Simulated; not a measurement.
# Mo: rigid cleavage, part 3 of 3

Aim: for Mo, open the crystal across a (0 1 1) plane.

DFT LDA, scalar-relativistic, plane waves, PAW.

## (17) d = 4.50 Å

The COD entry's cell or inner coordinates are ideal or old and differ from later refinements, so a difference from it is no clean test against experiment.

input.yaml reads:

```yaml
crystal:
  lattice:
    - [-1.571, 1.571, -1.571]
    - [-1.571, -1.571, 1.571]
    - [0.0, 9.4659805153, 9.4659805153]
  atoms:
    - { symbol: Mo, position: [0.0, 0.0, 0.5808695667] }
    - { symbol: Mo, position: [0.5, 0.5, 0.0829813667] }
    - { symbol: Mo, position: [0.0, 0.0, 0.2489441] }
    - { symbol: Mo, position: [0.5, 0.5, 0.4149068333] }
basis:
  ecutwfc: 420
kpoints:
  mp_grid: { grid: [18, 18, 6] }
hamiltonian:
  xc: lda
scf:
  occupations: { method: gaussian, width: 0.15 }
output:
  forces: true
  stress: true
  eigenvalues: true
```

On the command line:

```
$ dft run input.yaml --threads 2 --pin off --max-ram 5120MiB --backend cpu --events-out ev --progress --plain --runs-dir out
```

The log of the run, shortened:

```text
Warning: RAYON_NUM_THREADS=2 ignored (pool sized by the plan → 2); use --threads N
[...]
Pseudopotentials: kind: paw
Pseudopotential: Mo, paw, valence charge 14, recommended cutoff 420 eV (normal), Mo.paw
Functional definition: SPW92
[...]
Crystal: 4 atoms, lattice volume = 93.450 Å³
Basis set: ecut = 420 eV, 1867 PW (Γ)
Bands: 34, of which v1, the nominal top of the filled ones, is band 28 counted from 1 (27 counted from 0)
Symmetry: 8 space group operations
[...]
--- Forces (eV/Å), atoms counted from 1 ---
  atom   1  Mo     0.00000000    -0.69078667    -0.69078667
  atom   2  Mo     0.00000000     0.69078667     0.69078667
  atom   3  Mo     0.00000000    -0.41921297    -0.41921297
  atom   4  Mo     0.00000000     0.41921297     0.41921297
[...]
--- Stress (GPa, compression-positive) ---
      -13.164175       0.000000      -0.000000
        0.000000     -11.167661       1.939047
       -0.000000       1.939047     -11.167661
  P = ⅓ Tr σ = -11.8332 GPa (-118.332 kbar)
--- Band table (eV; the first three rows and the last of 364) ---
[...]
```

Run time: 31 s. Hardware: 2 threads of Arm Neoverse V1, shared host; peak memory 0.91 GiB.

## (18) Changing settings: mp_grid.grid [14, 14, 5], mp_grid.shift [0.5, 0.5, 0.5]

Edit input.yaml of step 17 so:

```diff
@@ -13,3 +13,3 @@
 kpoints:
-  mp_grid: { grid: [18, 18, 6] }
+  mp_grid: { grid: [14, 14, 5], shift: [0.5, 0.5, 0.5] }
 hamiltonian:
@@ -20,3 +20,3 @@
   forces: true
+  eigenvalues: true
   stress: true
-  eigenvalues: true
```

On the command line:

```
$ dft run input.yaml --threads 2 --pin off --max-ram 5120MiB --backend cpu --events-out ev --progress --plain --runs-dir out
```

The log of the run, shortened:

```text
Warning: RAYON_NUM_THREADS=2 ignored (pool sized by the plan → 2); use --threads N
[...]
Pseudopotentials: kind: paw
Pseudopotential: Mo, paw, valence charge 14, recommended cutoff 420 eV (normal), Mo.paw
Functional definition: SPW92
[...]
Crystal: 4 atoms, lattice volume = 93.450 Å³
Basis set: ecut = 420 eV, 1867 PW (Γ)
Bands: 34, of which v1, the nominal top of the filled ones, is band 28 counted from 1 (27 counted from 0)
Symmetry: 8 space group operations
[...]
--- Forces (eV/Å), atoms counted from 1 ---
  atom   1  Mo     0.00000000    -0.68022877    -0.68022877
  atom   2  Mo     0.00000000     0.68022877     0.68022877
  atom   3  Mo     0.00000000    -0.40977483    -0.40977483
  atom   4  Mo     0.00000000     0.40977483     0.40977483
[...]
--- Stress (GPa, compression-positive) ---
      -13.253647       0.000000      -0.000000
        0.000000     -11.289163       2.185783
       -0.000000       2.185783     -11.289163
  P = ⅓ Tr σ = -11.9440 GPa (-119.440 kbar)
--- Band table (eV; the first three rows and the last of 168) ---
[...]
```

It took 19 s on 2 threads of Arm Neoverse V1, shared host; peak memory 0.67 GiB.

| run | ending | energy change | pressure (GPa) | gap (eV) | force (eV/Å) | cycles | time |
| --- | --- | --- | --- | --- | --- | --- | --- |
| step 17 | converged | 0 | -11.8 | 0.00 | 0.98 | 7 | 31 s |
| variant | converged | -3.4 meV/atom | -11.9 | 0.00 | 0.96 | 7 | 19 s |

Changing the k-point mesh moves the energy by -3.4 meV/atom. The energy is not variational in the mesh, so the sign tells nothing. Cost: 19 s against 31 s. 

## (19) Point d = 0.75 Å

input.yaml reads:

```yaml
crystal:
  lattice:
    - [-1.571, 1.571, -1.571]
    - [-1.571, -1.571, 1.571]
    - [0.0, 6.8143300859, 6.8143300859]
  atoms:
    - { symbol: Mo, position: [0.0, 0.0, 0.8069025026] }
    - { symbol: Mo, position: [0.5, 0.5, 0.1152717861] }
    - { symbol: Mo, position: [0.0, 0.0, 0.3458153583] }
    - { symbol: Mo, position: [0.5, 0.5, 0.5763589304] }
basis:
  ecutwfc: 420
kpoints:
  mp_grid: { grid: [18, 18, 6] }
hamiltonian:
  xc: lda
scf:
  occupations: { method: gaussian, width: 0.15 }
output:
  forces: true
  stress: true
  eigenvalues: true
```

On the command line:

```
$ dft run input.yaml --threads 2 --pin off --max-ram 5120MiB --backend cpu --events-out ev --progress --plain --runs-dir out
```

The log of the run, shortened:

```text
Warning: RAYON_NUM_THREADS=2 ignored (pool sized by the plan → 2); use --threads N
[...]
Pseudopotentials: kind: paw
Pseudopotential: Mo, paw, valence charge 14, recommended cutoff 420 eV (normal), Mo.paw
Functional definition: SPW92
[...]
Crystal: 4 atoms, lattice volume = 67.272 Å³
Basis set: ecut = 420 eV, 1347 PW (Γ)
Bands: 34, of which v1, the nominal top of the filled ones, is band 28 counted from 1 (27 counted from 0)
Symmetry: 8 space group operations
[...]
--- Forces (eV/Å), atoms counted from 1 ---
  atom   1  Mo    -0.00000000     0.78265321     0.78265321
  atom   2  Mo     0.00000000    -0.78265321    -0.78265321
  atom   3  Mo    -0.00000000    -0.16318455    -0.16318455
  atom   4  Mo     0.00000000     0.16318455     0.16318455
[...]
--- Stress (GPa, compression-positive) ---
      -14.754652       0.000000      -0.000000
        0.000000     -18.653042      -3.151402
       -0.000000      -3.151402     -18.653042
  P = ⅓ Tr σ = -17.3536 GPa (-173.536 kbar)
--- Band table (eV; the first three rows and the last of 364) ---
[...]
```

Run time: 25 s. Hardware: 2 threads of Arm Neoverse V1, shared host; peak memory 0.83 GiB.

## (20) The same system, input altered

Edit input.yaml of step 19 so:

```diff
@@ -17,6 +17,7 @@
 scf:
-  occupations: { method: gaussian, width: 0.15 }
+  occupations: { method: fixed }
+  max_iter: 80
 output:
   forces: true
+  eigenvalues: true
   stress: true
-  eigenvalues: true
```

On the command line:

```
$ dft run input.yaml --threads 2 --pin off --max-ram 5120MiB --backend cpu --events-out ev --progress --plain --runs-dir out
```

The log of the run, shortened:

```text
Warning: RAYON_NUM_THREADS=2 ignored (pool sized by the plan → 2); use --threads N
[...]
Pseudopotentials: kind: paw
Pseudopotential: Mo, paw, valence charge 14, recommended cutoff 420 eV (normal), Mo.paw
Functional definition: SPW92
[...]
Crystal: 4 atoms, lattice volume = 67.272 Å³
Basis set: ecut = 420 eV, 1347 PW (Γ)
Bands: 34, of which v1, the nominal top of the filled ones, is band 28 counted from 1 (27 counted from 0)
Symmetry: 8 space group operations
[...]
--- Forces (eV/Å), atoms counted from 1 ---
  atom   1  Mo     0.00000000     1.04151473     1.04151473
  atom   2  Mo    -0.00000000    -1.04151473    -1.04151473
  atom   3  Mo     0.00000000    -0.04810937    -0.04810937
  atom   4  Mo    -0.00000000     0.04810937     0.04810937
[...]
--- Stress (GPa, compression-positive) ---
      -11.024781       0.000000      -0.000000
        0.000000     -16.226482      -5.336108
       -0.000000      -5.336108     -16.226482
  P = ⅓ Tr σ = -14.4926 GPa (-144.926 kbar)
--- Band table (eV; the first three rows and the last of 364) ---
[...]
```

It took 26 s on 2 threads of Arm Neoverse V1, shared host; peak memory 0.74 GiB.

## (21) Checking the result

The run converged and reported no error, with warnings (band overlap at count, metallic iterate). That alone doesn't make the input a sound one.

Look at the input: scf.occupations.method is fixed; scf.occupations.width is missing. The risk: fixed occupations where they can't hold. It still converged here, which does not make the setting sound.

The way back: set scf.occupations.method to gaussian and scf.occupations.width to 0.15.

| run | ending | energy change | pressure (GPa) | gap (eV) | force (eV/Å) | cycles | time |
| --- | --- | --- | --- | --- | --- | --- | --- |
| step 19 | converged | 0 | -17.4 | 0.00 | 1.11 | 7 | 25 s |
| altered | converged | +165.9 meV/atom (σ→0) | -14.5 | 0.00 | 1.47 | 8 | 26 s |

Changing the smearing moves the energy by +165.9 meV/atom (σ→0 values), and the pressure goes from -17.4 to -14.5 GPa and the largest force goes from 1.11 to 1.47 eV/Å. Cost: 8 SCF cycles against 7.

## (22) d = -0.15 Å

input.yaml reads:

```yaml
crystal:
  lattice:
    - [-1.571, 1.571, -1.571]
    - [-1.571, -1.571, 1.571]
    - [0.0, 6.1779339828, 6.1779339828]
  atoms:
    - { symbol: Mo, position: [0.0, 0.0, 0.8900224598] }
    - { symbol: Mo, position: [0.5, 0.5, 0.1271460657] }
    - { symbol: Mo, position: [0.0, 0.0, 0.3814381971] }
    - { symbol: Mo, position: [0.5, 0.5, 0.6357303284] }
basis:
  ecutwfc: 420
kpoints:
  mp_grid: { grid: [18, 18, 6] }
hamiltonian:
  xc: lda
scf:
  occupations: { method: gaussian, width: 0.15 }
output:
  forces: true
  stress: true
  eigenvalues: true
```

On the command line:

```
$ dft run input.yaml --threads 2 --pin off --max-ram 5120MiB --backend cpu --events-out ev --progress --plain --runs-dir out
```

The log of the run, shortened:

```text
[...]
SCF converged after 6 iterations
Free energy (F): -19371.370352 eV
[...]
E sigma→0 (E₀):  -19371.357008 eV
Entropy (-TS):   -0.026688 eV (-6.672 meV/atom)
Fermi energy:    21.450157 eV
[...]
--- Forces (eV/Å), atoms counted from 1 ---
  atom   1  Mo     0.00000000    -0.80599506    -0.80599506
  atom   2  Mo    -0.00000000     0.80599506     0.80599506
  atom   3  Mo     0.00000000     0.03308146     0.03308146
  atom   4  Mo    -0.00000000    -0.03308146    -0.03308146
[...]
--- Stress (GPa, compression-positive) ---
       -4.998277       0.000000      -0.000000
        0.000000      -1.849192       1.708527
       -0.000000       1.708527      -1.849192
  P = ⅓ Tr σ = -2.8989 GPa (-28.989 kbar)
--- Band table (eV; the first three rows and the last of 364) ---
[...]
```

Wall time 21 s (2 threads of Arm Neoverse V1, shared host); peak memory 0.78 GiB.

## (23) A run with other settings

Edit input.yaml of step 22 so:

```diff
@@ -13,3 +13,3 @@
 kpoints:
-  mp_grid: { grid: [18, 18, 6] }
+  mp_grid: { grid: [1, 1, 1] }
 hamiltonian:
@@ -18,5 +18,6 @@
   occupations: { method: gaussian, width: 0.15 }
+  max_iter: 60
 output:
   forces: true
+  eigenvalues: true
   stress: true
-  eigenvalues: true
```

On the command line:

```
$ dft run input.yaml --threads 2 --pin off --max-ram 5120MiB --backend cpu --events-out ev --progress --plain --runs-dir out
```

The log of the run, shortened:

```text
Warning: RAYON_NUM_THREADS=2 ignored (pool sized by the plan → 2); use --threads N
[...]
Pseudopotentials: kind: paw
Pseudopotential: Mo, paw, valence charge 14, recommended cutoff 420 eV (normal), Mo.paw
Functional definition: SPW92
[...]
Crystal: 4 atoms, lattice volume = 60.990 Å³
Basis set: ecut = 420 eV, 1203 PW (Γ)
Bands: 34, of which v1, the nominal top of the filled ones, is band 28 counted from 1 (27 counted from 0)
Symmetry: 8 space group operations
[...]
Fermi energy:    21.659474 eV
[...]
--- Forces (eV/Å), atoms counted from 1 ---
  atom   1  Mo    -0.00000000     0.37018526     0.37018526
  atom   2  Mo    -0.00000000    -0.37018526    -0.37018526
  atom   3  Mo     0.00000000    -0.59640176    -0.59640176
  atom   4  Mo     0.00000000     0.59640176     0.59640176
[...]
--- Stress (GPa, compression-positive) ---
      140.335291      -0.000000      -0.000000
       -0.000000      11.546572      84.474559
       -0.000000      84.474559      11.546572
  P = ⅓ Tr σ = 54.4761 GPa (544.761 kbar)
--- Band table (eV) ---
[...]
```

Run time: 0.32 s. Hardware: 2 threads of Arm Neoverse V1, shared host; peak memory 0.25 GiB.

## (24) A look at that input

The program finished normally. It gives a pressure of 54 GPa, far from the sound run.

In the input, kpoints.mp_grid.grid is [1, 1, 1]. The zone is sampled at a single point, which suits only large cells or molecules.

The way back: set kpoints.mp_grid.grid to [18, 18, 6].

| run | ending | energy change | pressure (GPa) | gap (eV) | force (eV/Å) | cycles | time |
| --- | --- | --- | --- | --- | --- | --- | --- |
| step 22 | converged | 0 | -2.9 | 0.00 | 1.14 | 6 | 21 s |
| altered | converged | +175.7 meV/atom | 54.5 | 1.28 | 0.84 | 7 | 0.32 s |

Changing the k-point mesh moves the energy by +175.7 meV/atom, and the pressure goes from -2.9 to 54.5 GPa, a gap of 1.28 eV opens on the mesh and the largest force goes from 1.14 to 0.84 eV/Å. The energy is not variational in the mesh, so the sign tells nothing. A gap read on a mesh depends on which points the mesh holds, and a coarse mesh shifts the density too. Cost: 7 SCF cycles against 6, 0.32 s against 21 s.

## (25) Results of the scan

All points in order; energies are free energies above the reference cell:

```csv
d (Å),energy (J/m²),traction (GPa)
-0.30,0.66,-60.9
-0.15,0.07,-20.1
0.00,0.00,8.3
0.25,0.58,34.1
0.50,1.55,41.9
0.75,2.60,40.6
1.00,3.55,35.3
1.50,4.99,22.3
2.00,5.84,12.5
3.00,6.54,3.3
4.50,6.74,0.3
6.00,6.75,0.0
```

## (26) Results

The summary covers parts 1 to 3.

| quantity | value |
| --- | --- |
| energy at d = 6.00 Å | 6.75 J/m² |
| largest traction sampled | 41.9 GPa at d = 0.50 Å |
| step 5, run with method left out, width left out (against step 4) | refused |
| step 8, run with xc pbe, hubbard.sites [{species: Mo, l: d, u_eff: 2.0}], hubbard.double_counting fll, ecutwfc left out (against step 7) | converged; the pressure goes from -13.6 to -4.2 GPa; the largest force goes from 0.83 to 0.62 eV/Å |
| step 11, run with mp_grid.shift [0.5, 0.5, 0.5] (against step 10) | -2.2 meV/atom |
| step 15, run with ecutwfc 40.4 Ry (against step 14) | -0.2 meV/atom |
| step 18, run with mp_grid.grid [14, 14, 5], mp_grid.shift [0.5, 0.5, 0.5] (against step 17) | -3.4 meV/atom |
| step 20, run with occupations.method fixed, width left out (against step 19) | converged, 8 SCF cycles; not a sound result |

What this shows: At the widest gap the traction has died away, so 6.75 J/m² is the unrelaxed work of separation, the sum of the two faces' energies. The traction peaks at 41.9 GPa near 0.50 Å, an estimate of the ideal strength of rigid blocks on this coarse sampling.
